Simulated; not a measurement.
# Ionisation of Tb: one atom, several choices of relativity

Aim: the ionisation energy of Tb ([Xe] 4f9 6s2) to Tb⁺ ([Xe] 4f9 6s1) for each choice of relativity, and which comes nearest the tabulated value.

Method: Kohn-Sham, PBE, spin-unpolarised, spherical densities. Code: a radial shooting solver on a logarithmic mesh, Libxc functionals.

**The experiment to reproduce.**

From NIST Atomic Spectra Database: ionisation energy of Tb 5.8638 ± 0.0006 eV.

The results are compared with them further down.

### 1 Starting point

| Property | Result |
| --- | --- |
| element | terbium (Z = 65) |
| charge | 0 |
| electrons | 65 |
| configuration | [Xe] 4f9 6s2 |
| ion | Tb⁺, [Xe] 4f9 6s1 |
| choices | non-relativistic; scalar-relativistic; Dirac, 2j+1 shares; Dirac, low j first; scalar-relativistic, finite nucleus; Dirac, 2j+1 shares, finite nucleus; Dirac, c × 1.25; Dirac, c × 2; Dirac, c × 0.75 |

In the logs a row gives level, spin channel, occupation and eigenvalue; Etot, Ekin, Encl (electron-nucleus), Eh (Hartree) and Exc are energies, all in hartree; err is the last residual, it the number of iterations.

### 2 non-relativistic: Tb

Settings of this run:

```text
Z 65
configuration [Xe] 4f9 6s2
relativity non-relativistic
functional pbe,pbe
spin unpolarised
nucleus point
```

The run is started by

```sh
$ python run_ks.py task.json out
```

All runs below come from this command, one after another.

The program printed:

```text
1s      1   2.0000       -1786.86767757
2s      1   2.0000        -285.31703312
2p      1   6.0000        -271.67289398
3s      1   2.0000         -62.90438879
3p      1   6.0000         -56.80605498
3d      1  10.0000         -45.44565801
4s      1   2.0000         -12.15613335
4p      1   6.0000          -9.75667230
4d      1  10.0000          -5.47214491
4f      1   9.0000          -0.24793411
5s      1   2.0000          -1.50996509
5p      1   6.0000          -0.88289140
6s      1   2.0000          -0.12733857
Etot -11229.600080317035
Ekin 11226.26745521012
Encl -26671.679969103003
Eh 4461.546597658475
Exc -245.73416408262733
err 5.7046119854506996e-09
it 15
```

Run time: 0.11 s. Hardware: 1 thread of Arm Neoverse V2, shared host; peak memory 0.24 GiB.

The top filled level is 6s, -3.465 eV.

Sizes of the orbitals, from the radial functions (bohr):

```tsv
level	occupation	energy (eV)	<r>	outermost maximum (interpolated)	90 % within	nodes
3d	10	-1236.6	0.2176	0.178	0.338	0
4s	2	-330.79	0.5771	0.537	0.828	3
4p	6	-265.49	0.5905	0.542	0.858	2
4d	10	-148.90	0.6248	0.548	0.939	1
5s	2	-41.088	1.426	1.27	2.06	4
5p	6	-24.025	1.620	1.39	2.39	3
4f	9	-6.747	0.8544	0.545	1.48	0
6s	2	-3.465	4.439	3.80	6.55	5
```

Radial density 4πr²ρ:

```tsv
r (bohr)	4πr²ρ (e/bohr)
0.000904	1.788
0.00144	4.219
0.00231	9.687
0.00367	20.53
0.00588	39.64
0.00935	64.22
0.0150	81.81
0.0240	78.18
0.0382	78.60
0.0613	108.5
0.0975	99.30
0.156	93.67
0.249	80.85
0.398	44.86
0.639	44.42
1.02	15.03
1.63	7.246
2.59	1.466
4.15	0.5898
6.60	0.1543
```

### 3 non-relativistic: Tb⁺

Settings of this run:

```text
Z 65
configuration [Xe] 4f9 6s1
relativity non-relativistic
functional pbe,pbe
spin unpolarised
nucleus point
```

The program printed:

```text
1s      1   2.0000       -1787.09363357
2s      1   2.0000        -285.54231113
2p      1   6.0000        -271.89827389
3s      1   2.0000         -63.12897834
3p      1   6.0000         -57.03067559
3d      1  10.0000         -45.67035838
4s      1   2.0000         -12.38103413
4p      1   6.0000          -9.98160722
4d      1  10.0000          -5.69714432
4f      1   9.0000          -0.47284322
5s      1   2.0000          -1.73518556
5p      1   6.0000          -1.10721805
6s      1   1.0000          -0.30048393
Etot -11229.38799242516
Ekin 11226.069713641886
Encl -26656.939065522078
Eh 4447.077327168741
Exc -245.59596771370855
err 6.851610263834871e-09
it 15
```

It took 0.12 s on 1 thread of Arm Neoverse V2, shared host; peak memory 0.24 GiB.

Δ-SCF with non-relativistic: 5.771 eV.

### 4 scalar-relativistic: Tb

Settings of this run:

```text
Z 65
configuration [Xe] 4f9 6s2
relativity scalar-relativistic
functional pbe,pbe
spin unpolarised
nucleus point
c 137.035999084
```

The program printed:

```text
1s      1   2.0000       -1905.90308160
2s      1   2.0000        -315.93548830
2p      1   6.0000        -280.71427848
3s      1   2.0000         -70.07268191
3p      1   6.0000         -59.21271908
3d      1  10.0000         -45.07222837
4s      1   2.0000         -13.87793789
4p      1   6.0000         -10.30335570
4d      1  10.0000          -5.39925183
4f      1   9.0000          -0.11140201
5s      1   2.0000          -1.74506815
5p      1   6.0000          -0.91253098
6s      1   2.0000          -0.13616918
Etot -11708.941005061311
Ekin 12603.499100503748
Encl -28616.21509873
Eh 4559.642730798085
Exc -255.86773763314372
err 8.83680201087268e-09
it 16
```

It took 0.16 s on 1 thread of Arm Neoverse V2, shared host; peak memory 0.24 GiB.

4f is the highest filled level (-3.031 eV).

### 5 scalar-relativistic: Tb⁺

Settings of this run:

```text
Z 65
configuration [Xe] 4f9 6s1
relativity scalar-relativistic
functional pbe,pbe
spin unpolarised
nucleus point
c 137.035999084
```

The program printed:

```text
1s      1   2.0000       -1906.13752147
2s      1   2.0000        -316.16876245
2p      1   6.0000        -280.94768242
3s      1   2.0000         -70.30461830
3p      1   6.0000         -59.44468082
3d      1  10.0000         -45.30430970
4s      1   2.0000         -14.11037884
4p      1   6.0000         -10.53599010
4d      1  10.0000          -5.63216841
4f      1   9.0000          -0.34475188
5s      1   2.0000          -1.98082643
5p      1   6.0000          -1.14770149
6s      1   1.0000          -0.32116132
Etot -11708.71449332528
Ekin 12603.267654713853
Encl -28600.8932530054
Eh 4544.639206929625
Exc -255.72810196335712
err 2.727947517693645e-09
it 17
```

Run time: 0.17 s. Hardware: 1 thread of Arm Neoverse V2, shared host; peak memory 0.24 GiB.

Δ-SCF with scalar-relativistic: 6.164 eV.

### 6 Dirac, 2j+1 shares: Tb

Settings of this run:

```text
Z 65
configuration [Xe] 4f9 6s2
relativity Dirac
functional pbe,pbe
spin unpolarised
j_filling average
nucleus point
c 137.035999084
```

The program printed:

```text
1s1/2   1   2.0000       -1903.83153104
2s1/2   1   2.0000        -315.42534436
2p1/2   1   2.0000        -299.72182425
2p3/2   1   4.0000        -272.28384986
3s1/2   1   2.0000         -69.95824556
3p1/2   1   2.0000         -63.13636074
3p3/2   1   4.0000         -57.47194523
3d3/2   1   4.0000         -45.73206898
3d5/2   1   6.0000         -44.49637189
4s1/2   1   2.0000         -13.85545237
4p1/2   1   2.0000         -11.18345753
4p3/2   1   4.0000          -9.92260710
4d3/2   1   4.0000          -5.52607447
4d5/2   1   6.0000          -5.29835376
4f5/2   1   3.8571          -0.12742522
4f7/2   1   5.1429          -0.09861365
5s1/2   1   2.0000          -1.74205963
5p1/2   1   2.0000          -1.02594158
5p3/2   1   4.0000          -0.86542906
6s1/2   1   2.0000          -0.13619304
Etot -11718.870900331343
Ekin 12818.543331990448
Encl -28851.063913697515
Eh 4570.882978590859
Exc -257.23329721513653
err 5.418469673191791e-09
it 16
```

Wall time 0.18 s (1 thread of Arm Neoverse V2, shared host); peak memory 0.24 GiB.

4f7/2 is the highest filled level (-2.683 eV).

### 7 Dirac, 2j+1 shares: Tb⁺

Changes since step 6:

```diff
@@ -1,3 +1,3 @@
 Z 65
-configuration [Xe] 4f9 6s2
+configuration [Xe] 4f9 6s1
 relativity Dirac
```

The program printed:

```text
1s1/2   1   2.0000       -1904.06587758
2s1/2   1   2.0000        -315.65840508
2p1/2   1   2.0000        -299.95509549
2p3/2   1   4.0000        -272.51701453
3s1/2   1   2.0000         -70.18991807
3p1/2   1   2.0000         -63.36810353
3p3/2   1   4.0000         -57.70362619
3d3/2   1   4.0000         -45.96390400
3d5/2   1   6.0000         -44.72818048
4s1/2   1   2.0000         -14.08761863
4p1/2   1   2.0000         -11.41570440
4p3/2   1   4.0000         -10.15502015
4d3/2   1   4.0000          -5.75868745
4d5/2   1   6.0000          -5.53102359
4f5/2   1   3.8571          -0.36054877
4f7/2   1   5.1429          -0.33168127
5s1/2   1   2.0000          -1.97759768
5p1/2   1   2.0000          -1.26116361
5p3/2   1   4.0000          -1.10024496
6s1/2   1   1.0000          -0.32109460
Etot -11718.644306232862
Ekin 12818.293876736452
Encl -28835.73946385083
Eh 4555.895038475762
Exc -257.09375759424415
err 3.98696889054829e-09
it 17
```

It took 0.18 s on 1 thread of Arm Neoverse V2, shared host; peak memory 0.24 GiB.

Δ-SCF with Dirac, 2j+1 shares: 6.166 eV.

### 8 Dirac, low j first: Tb

Settings of this run:

```text
Z 65
configuration [Xe] 4f9 6s2
relativity Dirac
functional pbe,pbe
spin unpolarised
j_filling energy
nucleus point
c 137.035999084
```

The program printed:

```text
1s1/2   1   2.0000       -1903.81906365
2s1/2   1   2.0000        -315.41176676
2p1/2   1   2.0000        -299.70848293
2p3/2   1   4.0000        -272.27040320
3s1/2   1   2.0000         -69.94462198
3p1/2   1   2.0000         -63.12265953
3p3/2   1   4.0000         -57.45841164
3d3/2   1   4.0000         -45.71823713
3d5/2   1   6.0000         -44.48256961
4s1/2   1   2.0000         -13.84733651
4p1/2   1   2.0000         -11.17551703
4p3/2   1   4.0000          -9.91513121
4d3/2   1   4.0000          -5.51901569
4d5/2   1   6.0000          -5.29143938
4f5/2   1   6.0000          -0.12226293
4f7/2   1   3.0000          -0.09357170
5s1/2   1   2.0000          -1.74027093
5p1/2   1   2.0000          -1.02457027
5p3/2   1   4.0000          -0.86426213
6s1/2   1   2.0000          -0.13610215
Etot -11718.932510873481
Ekin 12818.714783709145
Encl -28851.8544842147
Eh 4571.456794057476
Exc -257.24960442540475
err 2.967405110577349e-09
it 17
```

Run time: 0.19 s. Hardware: 1 thread of Arm Neoverse V2, shared host; peak memory 0.24 GiB.

Highest occupied level: 4f7/2 at -2.546 eV.

### 9 Dirac, low j first: Tb⁺

Changes since step 8:

```diff
@@ -1,3 +1,3 @@
 Z 65
-configuration [Xe] 4f9 6s2
+configuration [Xe] 4f9 6s1
 relativity Dirac
```

The program printed:

```text
1s1/2   1   2.0000       -1904.05345084
2s1/2   1   2.0000        -315.64487948
2p1/2   1   2.0000        -299.94180397
2p3/2   1   4.0000        -272.50361871
3s1/2   1   2.0000         -70.17636254
3p1/2   1   2.0000         -63.35446943
3p3/2   1   4.0000         -57.69016065
3d3/2   1   4.0000         -45.95013795
3d5/2   1   6.0000         -44.71444436
4s1/2   1   2.0000         -14.07957129
4p1/2   1   2.0000         -11.40783148
4p3/2   1   4.0000         -10.14761003
4d3/2   1   4.0000          -5.75169182
4d5/2   1   6.0000          -5.52417166
4f5/2   1   6.0000          -0.35541953
4f7/2   1   3.0000          -0.32666626
5s1/2   1   2.0000          -1.97581415
5p1/2   1   2.0000          -1.25978496
5p3/2   1   4.0000          -1.09906349
6s1/2   1   1.0000          -0.32093277
Etot -11718.706043032249
Ekin 12818.465883710094
Encl -28836.52771032101
Eh 4556.465734436831
Exc -257.1099508581642
err 3.91266605917895e-09
it 17
```

Wall time 0.18 s (1 thread of Arm Neoverse V2, shared host); peak memory 0.24 GiB.

Δ-SCF with Dirac, low j first: 6.163 eV.

### 10 scalar-relativistic, finite nucleus: Tb

Settings of this run:

```text
Z 65
configuration [Xe] 4f9 6s2
relativity scalar-relativistic
functional pbe,pbe
spin unpolarised
nucleus finite rms 5.06 fm
c 137.035999084
```

The program printed:

```text
1s      1   2.0000       -1905.51954186
2s      1   2.0000        -315.88552840
2p      1   6.0000        -280.71659079
3s      1   2.0000         -70.06203597
3p      1   6.0000         -59.21333176
3d      1  10.0000         -45.07275398
4s      1   2.0000         -13.87542353
4p      1   6.0000         -10.30351966
4d      1  10.0000          -5.39937756
4f      1   9.0000          -0.11147336
5s      1   2.0000          -1.74469702
5p      1   6.0000          -0.91258806
6s      1   2.0000          -0.13615524
Etot -11708.018210178374
Ekin 12599.279932713618
Encl -28611.028300259815
Eh 4559.5850501413715
Exc -255.85489277354878
err 8.064359406037963e-10
it 18
```

It took 0.15 s on 1 thread of Arm Neoverse V2, shared host; peak memory 0.24 GiB.

4f is the highest filled level (-3.033 eV).

[end of part 1 of 2]
